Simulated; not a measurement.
# C3H7AlCl2O: a spread of methods and bases, part 2 of 2

Gaussian basis; the settings change from run to run. The steps go on from the part before.

## Step 7: B2GP-PLYP/def2-mTZVPP

in.yaml

```yaml
crystal:
  periodic: [false, false, false]
  atoms:
    - {symbol: C, position_ang: [-1.175786, -0.729783, 0.755018]}
    - {symbol: C, position_ang: [0.195082, -0.083834, 0.782853]}
    - {symbol: C, position_ang: [1.249472, -0.942913, 0.113820]}
    - {symbol: O, position_ang: [0.150279, 1.197033, 0.189507]}
    - {symbol: Al, position_ang: [-0.167955, 1.890955, -1.287181]}
    - {symbol: Cl, position_ang: [-0.041497, 3.953555, -1.457508]}
    - {symbol: Cl, position_ang: [-0.687406, 0.779393, -2.971238]}
    - {symbol: H, position_ang: [-1.914343, -0.080295, 1.229263]}
    - {symbol: H, position_ang: [-1.488306, -0.922361, -0.275790]}
    - {symbol: H, position_ang: [-1.165678, -1.682543, 1.289484]}
    - {symbol: H, position_ang: [0.485580, 0.077873, 1.828180]}
    - {symbol: H, position_ang: [1.345974, -1.904457, 0.623385]}
    - {symbol: H, position_ang: [2.220866, -0.444828, 0.138133]}
    - {symbol: H, position_ang: [0.980720, -1.136996, -0.928926]}
basis:
  gaussian: {orbitals: def2-mTZVPP}
hamiltonian: {xc: {name: B2GP-PLYP}}
output: {forces: true}
```

Command:

```bash
$ dft run in.yaml --threads 4 --pin off --events-out ev --progress --plain --max-ram 11315MiB
```

What it wrote:

```text
Functional definition: B2GP-PLYP
  name "B2GP-PLYP"
  cite "Karton, Tarnopolsky, Lamère, Schatz & Martin, J. Phys. Chem. A 112, 12868 (2008) doi:10.1021/jp801805p"
  cite "Becke, Phys. Rev. A 38, 3098 (1988) doi:10.1103/PhysRevA.38.3098"
  cite "Lee, Yang & Parr, Phys. Rev. B 37, 785 (1988) doi:10.1103/PhysRevB.37.785"
  parameter a = 0.65
  parameter c = 0.36
  exchange = (1 - a)*b88_x + a*exact_x
  correlation = (1 - c)*lyp_c + c*(mp2_os + mp2_ss)
1754 factors; integrals over basis functions are off by at most 1.3e-3 eV
mean field evaluation 1: about -36884.0658 eV, gradient 5.4e1 eV
mean field evaluation 2: about -36884.1114 eV, gradient 5.4e1 eV
mean field evaluation 4: about -36889.8801 eV, gradient 7.7e0 eV
mean field evaluation 8: about -36889.9883 eV, gradient 3.3e-1 eV
mean field evaluation 16: about -36889.9885 eV, gradient 8.9e-5 eV
mean field -36889.98854120 eV, -1355.6820739570 hartree, gradient 4.4e-6 eV, S^2 0.000000; 0 other end points of the search recorded, 0 dependent functions left out
19 core orbitals not correlated: weight in the atoms' cores, before any rotation towards them, 1.000 or more for the frozen orbitals, at most 0.000 for the correlated occupied ones
reference -36889.98869180 eV, -1355.6820794914 hartree; 21, 21 occupied and 152, 152 virtual orbitals, 1754 factors
second order -32.18621966 eV of doubles, -0.00000000 eV of singles
the calculation of the forces begins
Total energy: -36901.57573088 eV, -1356.1078953236 hartree
Atom 0 at    -1.175786    -0.729783     0.755018 Å, force    -0.245057    -0.093378    -0.020667 eV/Å
Atom 1 at     0.195082    -0.083834     0.782853 Å, force     0.078703    -0.292356     0.392027 eV/Å
Atom 2 at     1.249472    -0.942913     0.113820 Å, force     0.183577    -0.131959    -0.134614 eV/Å
Atom 3 at     0.150279     1.197033     0.189507 Å, force     0.040033     0.235408     0.079386 eV/Å
Atom 4 at    -0.167955     1.890955    -1.287181 Å, force    -0.022229     0.028887    -0.095222 eV/Å
Atom 5 at    -0.041497     3.953555    -1.457508 Å, force     0.014623     0.220420    -0.014043 eV/Å
Atom 6 at    -0.687406     0.779393    -2.971238 Å, force    -0.052336    -0.099652    -0.170323 eV/Å
Atom 7 at    -1.914343    -0.080295     1.229263 Å, force     0.088824    -0.062678    -0.050886 eV/Å
Atom 8 at    -1.488306    -0.922361    -0.275790 Å, force     0.044852     0.021569     0.120211 eV/Å
Atom 9 at    -1.165678    -1.682543     1.289484 Å, force     0.009971     0.100423    -0.050743 eV/Å
Atom 10 at     0.485580     0.077873     1.828180 Å, force    -0.038261    -0.006878    -0.140726 eV/Å
Atom 11 at     1.345974    -1.904457     0.623385 Å, force    -0.016413     0.103930    -0.042825 eV/Å
Atom 12 at     2.220866    -0.444828     0.138133 Å, force    -0.111449    -0.045021     0.002263 eV/Å
Atom 13 at     0.980720    -1.136996    -0.928926 Å, force     0.025161     0.021286     0.126163 eV/Å
Dipole moment:     0.042158    -0.412413     0.300398 e Å
```

It took 18 s on 4 threads of Arm Neoverse V1, shared host; peak memory 0.71 GiB.

Largest force 0.495 eV/Å, dipole 2.46 D.

## Step 8: CAM-B3LYP/cc-pVTZ

Set apart from the defaults: atoms shaken by 0.08 Å.

in.yaml

```yaml
crystal:
  periodic: [false, false, false]
  atoms:
    - {symbol: C, position_ang: [-1.306508, -0.757402, 0.763060]}
    - {symbol: C, position_ang: [0.247867, -0.039796, 0.847696]}
    - {symbol: C, position_ang: [1.125658, -1.006234, 0.090036]}
    - {symbol: O, position_ang: [0.020130, 1.277116, 0.256239]}
    - {symbol: Al, position_ang: [-0.285686, 1.889101, -1.293703]}
    - {symbol: Cl, position_ang: [-0.023552, 3.975796, -1.537962]}
    - {symbol: Cl, position_ang: [-0.718551, 0.767308, -2.880559]}
    - {symbol: H, position_ang: [-1.822107, -0.051286, 1.129367]}
    - {symbol: H, position_ang: [-1.348833, -0.892466, -0.354453]}
    - {symbol: H, position_ang: [-1.125926, -1.649425, 1.133998]}
    - {symbol: H, position_ang: [0.490988, 0.140691, 1.881355]}
    - {symbol: H, position_ang: [1.226105, -1.911479, 0.754719]}
    - {symbol: H, position_ang: [2.275125, -0.377957, 0.351813]}
    - {symbol: H, position_ang: [0.971473, -1.056601, -0.906283]}
basis:
  gaussian: {orbitals: cc-pVTZ}
hamiltonian: {xc: {name: CAM-B3LYP}}
```

The command is unchanged.

What it wrote:

```text
Functional definition: CAM-B3LYP
  name "CAM-B3LYP"
  cite "Yanai, Tew & Handy, Chem. Phys. Lett. 393, 51 (2004) doi:10.1016/j.cplett.2004.06.011"
  cite "Iikura, Tsuneda, Yanai & Hirao, J. Chem. Phys. 115, 3540 (2001) doi:10.1063/1.1383587"
  cite "Becke, Phys. Rev. A 38, 3098 (1988) doi:10.1103/PhysRevA.38.3098"
  cite "Lee, Yang & Parr, Phys. Rev. B 37, 785 (1988) doi:10.1103/PhysRevB.37.785"
  cite "Vosko, Wilk & Nusair, Can. J. Phys. 58, 1200 (1980) doi:10.1139/p80-159"
  parameter alpha = 0.19
  parameter beta = 0.46
  parameter omega = 0.33/bohr
  parameter ac = 0.81
  # Exact exchange under (alpha + beta erf(omega r))/r, Becke's under what is left of 1/r.
  exchange = (1 - alpha - beta)*b88_x + beta*b88_x_sr(omega) + alpha*exact_x + beta*exact_x_lr(omega)
  correlation = (1 - ac)*vwn5_c + ac*lyp_c
1940 factors; their error is unknown
451 factors; integrals over basis functions are off by at most 1.5e-5 eV
mean field evaluation 1: about -36909.8447 eV, gradient 6.8e1 eV
mean field evaluation 2: about -36906.5046 eV, gradient 8.2e1 eV
mean field evaluation 4: about -36918.9594 eV, gradient 3.1e0 eV
mean field evaluation 8: about -36918.9797 eV, gradient 4.0e-2 eV
mean field evaluation 16: about -36919.0831 eV, gradient 9.9e-5 eV
mean field -36919.08314276 eV, -1356.7512808433 hartree, gradient 3.4e-5 eV, S^2 0.000000; 0 other end points of the search recorded, 0 dependent functions left out
reference -36919.08330167 eV, -1356.7512866828 hartree; 40, 40 occupied and 280, 280 virtual orbitals, 1940 factors
Total energy: -36919.08330167 eV, -1356.7512866828 hartree
```

Wall time 9 s (4 threads of Arm Neoverse V1, shared host); peak memory 1.1 GiB.

## Step 9: SPW92/aug-cc-pVDZ

This run has atoms shaken by 0.08 Å, the search for lower states set to full.

in.yaml

```yaml
crystal:
  periodic: [false, false, false]
  atoms:
    - {symbol: C, position_ang: [-1.034246, -0.716094, 0.873957]}
    - {symbol: C, position_ang: [0.127671, -0.062824, 0.783687]}
    - {symbol: C, position_ang: [1.005487, -1.076325, 0.186843]}
    - {symbol: O, position_ang: [0.211498, 1.214397, 0.151756]}
    - {symbol: Al, position_ang: [-0.222774, 2.059226, -1.138667]}
    - {symbol: Cl, position_ang: [0.008753, 4.057262, -1.503741]}
    - {symbol: Cl, position_ang: [-0.823702, 0.754859, -3.203302]}
    - {symbol: H, position_ang: [-1.856360, -0.133393, 1.204600]}
    - {symbol: H, position_ang: [-1.483216, -0.928009, -0.227656]}
    - {symbol: H, position_ang: [-1.213768, -1.549536, 1.280083]}
    - {symbol: H, position_ang: [0.620096, -0.018184, 1.784512]}
    - {symbol: H, position_ang: [1.538554, -2.018050, 0.596849]}
    - {symbol: H, position_ang: [2.180314, -0.503703, 0.124281]}
    - {symbol: H, position_ang: [0.983946, -1.125744, -1.108095]}
basis:
  gaussian: {orbitals: aug-cc-pVDZ}
hamiltonian: {xc: {name: SPW92}}
scf: {lower_state_search: full}
```

Same command.

What it wrote:

```text
Functional definition: SPW92
  name "SPW92"
  cite "Dirac, Proc. Camb. Phil. Soc. 26, 376 (1930) doi:10.1017/S0305004100016108"
  cite "Slater, Phys. Rev. 81, 385 (1951) doi:10.1103/PhysRev.81.385"
  cite "Perdew & Wang, Phys. Rev. B 45, 13244 (1992) doi:10.1103/PhysRevB.45.13244"
  exchange = slater_x
  correlation = pw_c
2293 factors; their error is unknown
mean field evaluation 1: about -36736.7175 eV, gradient 1.0e2 eV
mean field evaluation 2: about -36540.3398 eV, gradient 2.7e2 eV
mean field evaluation 4: about -36758.6718 eV, gradient 3.5e1 eV
mean field evaluation 8: about -36761.3870 eV, gradient 3.3e-1 eV
mean field evaluation 16: about -36761.3180 eV, gradient 1.5e-3 eV
mean field -36761.31802538 eV, -1350.9535197165 hartree, gradient 5.4e-5 eV, S^2 0.000000; 0 other end points of the search recorded, 0 dependent functions left out
reference -36761.31813334 eV, -1350.9535236838 hartree; 40, 40 occupied and 196, 196 virtual orbitals, 2293 factors
Total energy: -36761.31813334 eV, -1350.9535236838 hartree
```

It took 3.2 s on 4 threads of Arm Neoverse V1, shared host; peak memory 0.46 GiB.

## Step 10: All runs side by side

| level | charge | multiplicity | geometry | functions | energy (eV) | time |
| --- | --- | --- | --- | --- | --- | --- |
| r2SCANh/cc-pVDZ | 0 | 1 | shaken | 145 | -36901.591 | 7 s |
| B97/def2-mTZVPP | 0 | 1 | relaxed | 192 | -36916.441 | 10 s |
| r2SCAN50/cc-pVTZ-DK | 0 | 3 | shaken | 320 | -36994.014 | 2.8 min |
| SVWN5/def2-TZVPD | 0 | 1 | relaxed | 349 | -36769.335 | 4.2 s |
| wB97/6-31G* | 0 | 1 | relaxed | 131 | -36917.440 | 7.5 s |
| B2GP-PLYP/def2-mTZVPP | 0 | 1 | relaxed | 192 | -36901.576 | 18 s |
| CAM-B3LYP/cc-pVTZ | 0 | 1 | shaken | 320 | -36919.083 | 9 s |
| SPW92/aug-cc-pVDZ | 0 | 1 | shaken | 236 | -36761.318 | 3.2 s |

## Step 11: Outcome

The summary covers parts 1 to 2.

| quantity | value |
| --- | --- |
| runs | 8 |
| quickest | SPW92/aug-cc-pVDZ, 3.2 s |
| slowest | r2SCAN50/cc-pVTZ-DK, 2.8 min |
| spread of total energies, same state and geometry | 148.1 eV |
| dipole, same state and geometry | 2.36 to 2.67 D |

In words: r2SCAN50/cc-pVTZ-DK took 54 times as long as SPW92/aug-cc-pVDZ. The jobs differ in tasks and options as well as level. Total energies at one charge and spin differ by 148 eV between levels, so only differences within one level mean anything. At the PBE0-D4/def2-TZVP geometry and in the same state, the sound runs without point charges leave forces up to 0.50 eV/Å (B2GP-PLYP/def2-mTZVPP), against 36.4 eV/Å where the atoms were moved. At that geometry and state the dipole changes by 13 % between the lowest and highest value.
